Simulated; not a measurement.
# The series with 38 electrons, Sr to Ds⁷²⁺

Aim: how levels and radii change as the nucleus grows at a fixed number of electrons, each ion in its NIST ground configuration.

Program: a radial shooting solver on a logarithmic mesh, Libxc functionals. Level of theory: Dirac Kohn-Sham, PBE, spin-unpolarised, spherical densities, finite nucleus; open shells are shared between the two j in proportion to 2j + 1. These are calculated values, not measurements, unless marked.

**1. What is computed**

```
electrons     : 38
ions          : Sr, Pd⁸⁺, Xe¹⁶⁺, Sm²⁴⁺, Yb³²⁺, Pt⁴⁰⁺, Rn⁴⁸⁺, Pu⁵⁶⁺, No⁶⁴⁺, Ds⁷²⁺
configuration : NIST ground configuration of each
```

In the logs a row gives level, spin channel, occupation and eigenvalue; Etot, Ekin, Encl (electron-nucleus), Eh (Hartree) and Exc are energies, all in hartree; err is the last residual, it the number of iterations.

**2. Sr, [Kr] 5s2**

The run's settings:

```text
Z 38
configuration [Kr] 5s2
relativity Dirac
functional pbe,pbe
spin unpolarised
j_filling average
nucleus finite rms 4.224 fm
c 137.035999084
```

The program printed:

```text
1s1/2   1   2.0000        -585.43914607
2s1/2   1   2.0000         -79.25963610
2p1/2   1   2.0000         -72.13006126
2p3/2   1   4.0000         -69.61611649
3s1/2   1   2.0000         -12.25977756
3p1/2   1   2.0000          -9.67066405
3p3/2   1   4.0000          -9.28527721
3d3/2   1   4.0000          -4.74203693
3d5/2   1   6.0000          -4.67478530
4s1/2   1   2.0000          -1.50242499
4p1/2   1   2.0000          -0.86741050
4p3/2   1   4.0000          -0.82477802
5s1/2   1   2.0000          -0.12957193
Etot -3179.7659296781185
Ekin 3275.3801831352503
Encl -7673.168593781607
Eh 1323.096980578248
Exc -105.07449961000916
err 5.181537734187896e-09
it 14
```

The top filled level is 5s1/2, -3.526 eV.

Sizes of the orbitals, from the radial functions (bohr):

```csv
level,occupation,energy (eV),<r>,outermost maximum (interpolated),90 % within,nodes
3p1/2,2,-263.15,0.4913,0.425,0.747,1
3p3/2,4,-252.67,0.5018,0.434,0.762,1
3d3/2,4,-129.04,0.4962,0.375,0.805,0
3d5/2,6,-127.21,0.4998,0.378,0.810,0
4s1/2,2,-40.883,1.357,1.19,1.99,3
4p1/2,2,-23.603,1.545,1.31,2.32,2
4p3/2,4,-22.443,1.579,1.34,2.37,2
5s1/2,2,-3.526,4.333,3.70,6.43,4
```

The radial density on a logarithmic grid:

```csv
r (bohr),4πr²ρ (e/bohr)
0.00178,1.672
0.00276,3.613
0.00429,7.494
0.00671,14.75
0.0104,25.94
0.0162,39.22
0.0251,47.55
0.0390,44.30
0.0610,40.12
0.0948,52.37
0.147,54.06
0.228,34.46
0.358,40.42
0.555,29.64
0.862,9.533
1.34,7.051
2.10,2.577
3.25,0.7412
5.05,0.3918
7.84,0.05318
```

**3. Pd⁸⁺, [Kr] 4d2**

The run's settings:

```text
Z 46
configuration [Kr] 4d2 5s0 5p0
relativity Dirac
functional pbe,pbe
spin unpolarised
j_filling average
nucleus finite rms 4.5318 fm
c 137.035999084
```

The program printed:

```text
1s1/2   1   2.0000        -893.00029980
2s1/2   1   2.0000        -135.05800137
2p1/2   1   2.0000        -125.67261657
2p3/2   1   4.0000        -119.81541558
3s1/2   1   2.0000         -28.74682698
3p1/2   1   2.0000         -25.04599722
3p3/2   1   4.0000         -24.02024333
3d3/2   1   4.0000         -17.48061983
3d5/2   1   6.0000         -17.27535696
4s1/2   1   2.0000          -8.15330460
4p1/2   1   2.0000          -6.94080753
4p3/2   1   4.0000          -6.74673786
4d3/2   1   0.8000          -4.79492322
4d5/2   1   1.2000          -4.76400070
5s1/2   1   0.0000          -3.47054914
5p1/2   1   0.0000          -3.05612321
5p3/2   1   0.0000          -3.00273473
Etot -5029.088232350436
Ekin 5254.08710717324
Encl -11984.705295083455
Eh 1840.6736565593724
Exc -139.1437009995931
err 7.618286942960675e-09
it 14
```

The top filled level is 4d5/2, -129.64 eV.

**4. Xe¹⁶⁺, [Kr] 4d2**

The run's settings:

```text
Z 54
configuration [Kr] 4d2 5s0 5p0
relativity Dirac
functional pbe,pbe
spin unpolarised
j_filling average
nucleus finite rms 4.7859 fm
c 137.035999084
```

The program printed:

```text
1s1/2   1   2.0000       -1276.50966368
2s1/2   1   2.0000        -210.74081838
2p1/2   1   2.0000        -198.89368472
2p3/2   1   4.0000        -186.95651506
3s1/2   1   2.0000         -53.99042496
3p1/2   1   2.0000         -49.07999260
3p3/2   1   4.0000         -46.78295411
3d3/2   1   4.0000         -38.19238443
3d5/2   1   6.0000         -37.70297965
4s1/2   1   2.0000         -19.75746764
4p1/2   1   2.0000         -17.91659313
4p3/2   1   4.0000         -17.36283558
4d3/2   1   0.8000         -14.30085772
4d5/2   1   1.2000         -14.19411668
5s1/2   1   0.0000          -9.94053789
5p1/2   1   0.0000          -9.18453894
5p3/2   1   0.0000          -8.98959685
Etot -7353.865781377797
Ekin 7819.138875637988
Encl -17340.648965436085
Eh 2341.0317561922793
Exc -173.38744777198144
err 3.6441160937702203e-09
it 14
```

The top filled level is 4d5/2, -386.24 eV.

**5. Sm²⁴⁺, [Kr] 4d2**

The run's settings:

```text
Z 62
configuration [Kr] 4d2 5s0 5p0
relativity Dirac
functional pbe,pbe
spin unpolarised
j_filling average
nucleus finite rms 5.0819 fm
c 137.035999084
```

The program printed:

```text
1s1/2   1   2.0000       -1740.89227897
2s1/2   1   2.0000        -307.29237511
2p1/2   1   2.0000        -292.75376300
2p3/2   1   4.0000        -270.58556447
3s1/2   1   2.0000         -87.82541119
3p1/2   1   2.0000         -81.60770067
3p3/2   1   4.0000         -77.04085517
3d3/2   1   4.0000         -66.35002032
3d5/2   1   6.0000         -65.35062471
4s1/2   1   2.0000         -35.95820640
4p1/2   1   2.0000         -33.45284647
4p3/2   1   4.0000         -32.20080764
4d3/2   1   0.8000         -28.04682152
4d5/2   1   1.2000         -27.78762083
5s1/2   1   0.0000         -19.29729111
5p1/2   1   0.0000         -18.18622285
5p3/2   1   0.0000         -17.69878723
Etot -10175.750239722694
Ekin 11055.503018323301
Encl -23869.805811303304
Eh 2847.2226941797308
Exc -208.67014092242255
err 2.05924799478391e-09
it 14
```

Highest occupied level: 4d5/2 at -756.14 eV.

**6. Yb³²⁺, [Kr] 4d2**

The run's settings:

```text
Z 70
configuration [Kr] 4d2 5s0 5p0
relativity Dirac
functional pbe,pbe
spin unpolarised
j_filling average
nucleus finite rms 5.3108 fm
c 137.035999084
```

The program printed:

```text
1s1/2   1   2.0000       -2293.30622784
2s1/2   1   2.0000        -426.75851562
2p1/2   1   2.0000        -409.25546272
2p3/2   1   4.0000        -370.76976982
3s1/2   1   2.0000        -130.78245009
3p1/2   1   2.0000        -123.14619890
3p3/2   1   4.0000        -114.80180960
3d3/2   1   4.0000        -101.95487642
3d5/2   1   6.0000        -100.12087770
4s1/2   1   2.0000         -56.93369946
4p1/2   1   2.0000         -53.71905789
4p3/2   1   4.0000         -51.24398700
4d3/2   1   0.8000         -45.99245607
4d5/2   1   1.2000         -45.46563909
5s1/2   1   0.0000         -31.60321431
5p1/2   1   0.0000         -30.11683607
5p3/2   1   0.0000         -29.09870266
Etot -13525.516504214214
Ekin 15086.878985246613
Encl -31732.36803081709
Eh 3365.4168720475254
Exc -245.4443306912574
err 1.3111793270598104e-09
it 14
```

Highest occupied level: 4d5/2 at -1237.2 eV.

**7. Pt⁴⁰⁺, [Kr] 4d2**

The run's settings:

```text
Z 78
configuration [Kr] 4d2 5s0 5p0
relativity Dirac
functional pbe,pbe
spin unpolarised
j_filling average
nucleus finite rms 5.427 fm
c 137.035999084
```

The program printed:

```text
1s1/2   1   2.0000       -2943.40497078
2s1/2   1   2.0000        -572.02805201
2p1/2   1   2.0000        -551.23402045
2p3/2   1   4.0000        -487.66908930
3s1/2   1   2.0000        -183.68703283
3p1/2   1   2.0000        -174.50026354
3p3/2   1   4.0000        -160.16101790
3d3/2   1   4.0000        -145.09214749
3d5/2   1   6.0000        -141.97960459
4s1/2   1   2.0000         -82.99591600
4p1/2   1   2.0000         -79.01638779
4p3/2   1   4.0000         -74.53403447
4d3/2   1   0.8000         -68.16708708
4d5/2   1   1.2000         -67.21012338
5s1/2   1   0.0000         -46.99996775
5p1/2   1   0.0000         -45.11268466
5p3/2   1   0.0000         -43.20428595
Etot -17444.587601620035
Ekin 20093.719421180704
Encl -41154.69339707453
Eh 3900.610881473896
Exc -284.22450720010403
err 1.2510068966303659e-09
it 14
```

The top filled level is 4d5/2, -1828.9 eV.

**8. Rn⁴⁸⁺, [Kr] 4d2**

The run's settings:

```text
Z 86
configuration [Kr] 4d2 5s0 5p0
relativity Dirac
functional pbe,pbe
spin unpolarised
j_filling average
nucleus finite rms 5.6915 fm
c 137.035999084
```

The program printed:

```text
1s1/2   1   2.0000       -3704.07568852
2s1/2   1   2.0000        -747.09345244
2p1/2   1   2.0000        -722.67011024
2p3/2   1   4.0000        -621.49447792
3s1/2   1   2.0000        -247.69765877
3p1/2   1   2.0000        -236.81428520
3p3/2   1   4.0000        -213.25888215
3d3/2   1   4.0000        -195.89089924
3d5/2   1   6.0000        -190.91431502
4s1/2   1   2.0000        -114.58896802
4p1/2   1   2.0000        -109.78013263
4p3/2   1   4.0000        -102.14072063
4d3/2   1   0.8000         -94.63189108
4d5/2   1   1.2000         -93.02516865
5s1/2   1   0.0000         -65.69726601
5p1/2   1   0.0000         -63.37942454
5p3/2   1   0.0000         -60.05102852
Etot -21988.45657670755
Ekin 26342.177010893614
Encl -52463.164026777944
Eh 4458.213494200715
Exc -325.68305502393434
err 1.11015790378305e-09
it 14
```

Highest occupied level: 4d5/2 at -2531.3 eV.

**9. Pu⁵⁶⁺, [Kr] 4d2**

The run's settings:

```text
Z 94
configuration [Kr] 4d2 5s0 5p0
relativity Dirac
functional pbe,pbe
spin unpolarised
j_filling average
nucleus finite rms 5.8948 fm
c 137.035999084
```

The program printed:

```text
1s1/2   1   2.0000       -4593.25187753
2s1/2   1   2.0000        -957.61415517
2p1/2   1   2.0000        -929.28113284
2p3/2   1   4.0000        -772.48717494
3s1/2   1   2.0000        -324.44479570
3p1/2   1   2.0000        -311.71907808
3p3/2   1   4.0000        -274.26741288
3d3/2   1   4.0000        -254.51115327
3d5/2   1   6.0000        -246.91949198
4s1/2   1   2.0000        -152.33330302
4p1/2   1   2.0000        -146.62642075
4p3/2   1   4.0000        -134.15332950
4d3/2   1   0.8000        -125.46924402
4d5/2   1   1.2000        -122.92540850
5s1/2   1   0.0000         -87.98930070
5p1/2   1   0.0000         -85.20945171
5p3/2   1   0.0000         -79.68774753
Etot -27233.977040161848
Ekin 34245.63112528098
Encl -66153.83836382307
Eh 5045.017679982469
Exc -370.7874816022261
err 1.4793744513984606e-08
it 13
```

Highest occupied level: 4d5/2 at -3345.0 eV.

**10. No⁶⁴⁺, [Kr] 4d2**

The run's settings:

```text
Z 102
configuration [Kr] 4d2 5s0 5p0
relativity Dirac
functional pbe,pbe
spin unpolarised
j_filling average
nucleus finite rms 5.8989 fm
c 137.035999084
```

The program printed:

```text
1s1/2   1   2.0000       -5636.80259774
2s1/2   1   2.0000       -1211.89084200
2p1/2   1   2.0000       -1179.62290233
2p3/2   1   4.0000        -940.89838185
3s1/2   1   2.0000        -416.28178676
3p1/2   1   2.0000        -401.61333239
3p3/2   1   4.0000        -343.38217360
3d3/2   1   4.0000        -321.13625927
3d5/2   1   6.0000        -309.98733829
4s1/2   1   2.0000        -197.11046044
4p1/2   1   2.0000        -190.44668150
4p3/2   1   4.0000        -170.67668853
4d3/2   1   0.8000        -160.77817007
4d5/2   1   1.2000        -156.93046366
5s1/2   1   0.0000        -114.29089038
5p1/2   1   0.0000        -111.02236647
5p3/2   1   0.0000        -102.17365883
Etot -33291.63223698979
Ekin 44482.79331386604
Encl -83023.79067923379
Eh 5670.402349923796
Exc -421.03722154583727
err 9.260047653787309e-09
it 13
```

Highest occupied level: 4d5/2 at -4270.3 eV.

**11. Ds⁷²⁺, [Kr] 4d2**

The run's settings:

```text
Z 110
configuration [Kr] 4d2 5s0 5p0
relativity Dirac
functional pbe,pbe
spin unpolarised
j_filling average
nucleus finite rms 6.0522 fm
c 137.035999084
```

The program printed:

```text
1s1/2   1   2.0000       -6870.36406216
2s1/2   1   2.0000       -1521.96206274
2p1/2   1   2.0000       -1487.18169177
2p3/2   1   4.0000       -1126.97721221
3s1/2   1   2.0000        -526.56744873
3p1/2   1   2.0000        -510.18614444
3p3/2   1   4.0000        -420.81873613
3d3/2   1   4.0000        -395.96961993
3d5/2   1   6.0000        -380.10293974
4s1/2   1   2.0000        -250.15717620
4p1/2   1   2.0000        -242.58123156
4p3/2   1   4.0000        -211.82970234
4d3/2   1   0.8000        -200.67277288
4d5/2   1   1.2000        -195.06229474
5s1/2   1   0.0000        -145.17737213
5p1/2   1   0.0000        -141.43983547
5p3/2   1   0.0000        -127.57722637
Etot -40318.99861874791
Ekin 58154.034401954676
Encl -104342.0651374094
Eh 6347.8082463366845
Exc -478.77612962987274
err 3.3720094839528386e-10
it 15
```

4d5/2 is the highest filled level (-5307.9 eV).

**12. Summary of results**

```csv
ion,E (hartree),ε(3d5/2) (eV),ε(4s1/2) (eV),ε(4p1/2) (eV),ε(4p3/2) (eV),"ε(5s1/2, empty in some) (eV)",<r>(4p3/2) (bohr)
Sr,-3179.76593,-127.21,-40.883,-23.603,-22.443,-3.526,1.579
Pd⁸⁺,-5029.08823,-470.09,-221.86,-188.87,-183.59,-94.438,0.9686
Xe¹⁶⁺,-7353.86578,-1026.0,-537.63,-487.54,-472.47,-270.50,0.7070
Sm²⁴⁺,-10175.7502,-1778.3,-978.47,-910.30,-876.23,-525.11,0.5596
Yb³²⁺,-13525.5165,-2724.4,-1549.2,-1461.8,-1394.4,-859.97,0.4635
Pt⁴⁰⁺,-17444.5876,-3863.5,-2258.4,-2150.1,-2028.2,-1278.9,0.3953
Rn⁴⁸⁺,-21988.4566,-5195.0,-3118.1,-2987.3,-2779.4,-1787.7,0.3442
Pu⁵⁶⁺,-27233.9770,-6719.0,-4145.2,-3989.9,-3650.5,-2394.3,0.3044
No⁶⁴⁺,-33291.6322,-8435.2,-5363.6,-5182.3,-4644.3,-3110.0,0.2724
Ds⁷²⁺,-40318.9986,-10343.1,-6807.1,-6601.0,-5764.2,-3950.5,0.2460
```

From Sr to Ds⁷²⁺ the 4p3/2 level deepens by a factor 257 and shrinks by a factor 6.42. The order of these tabulated levels, which need not hold every outer shell, does not change along the series.

Cost: 10 timed runs behind this needed 0.11 to 0.12 s of wall time each (median 0.11 s), on one thread (processor not recorded).
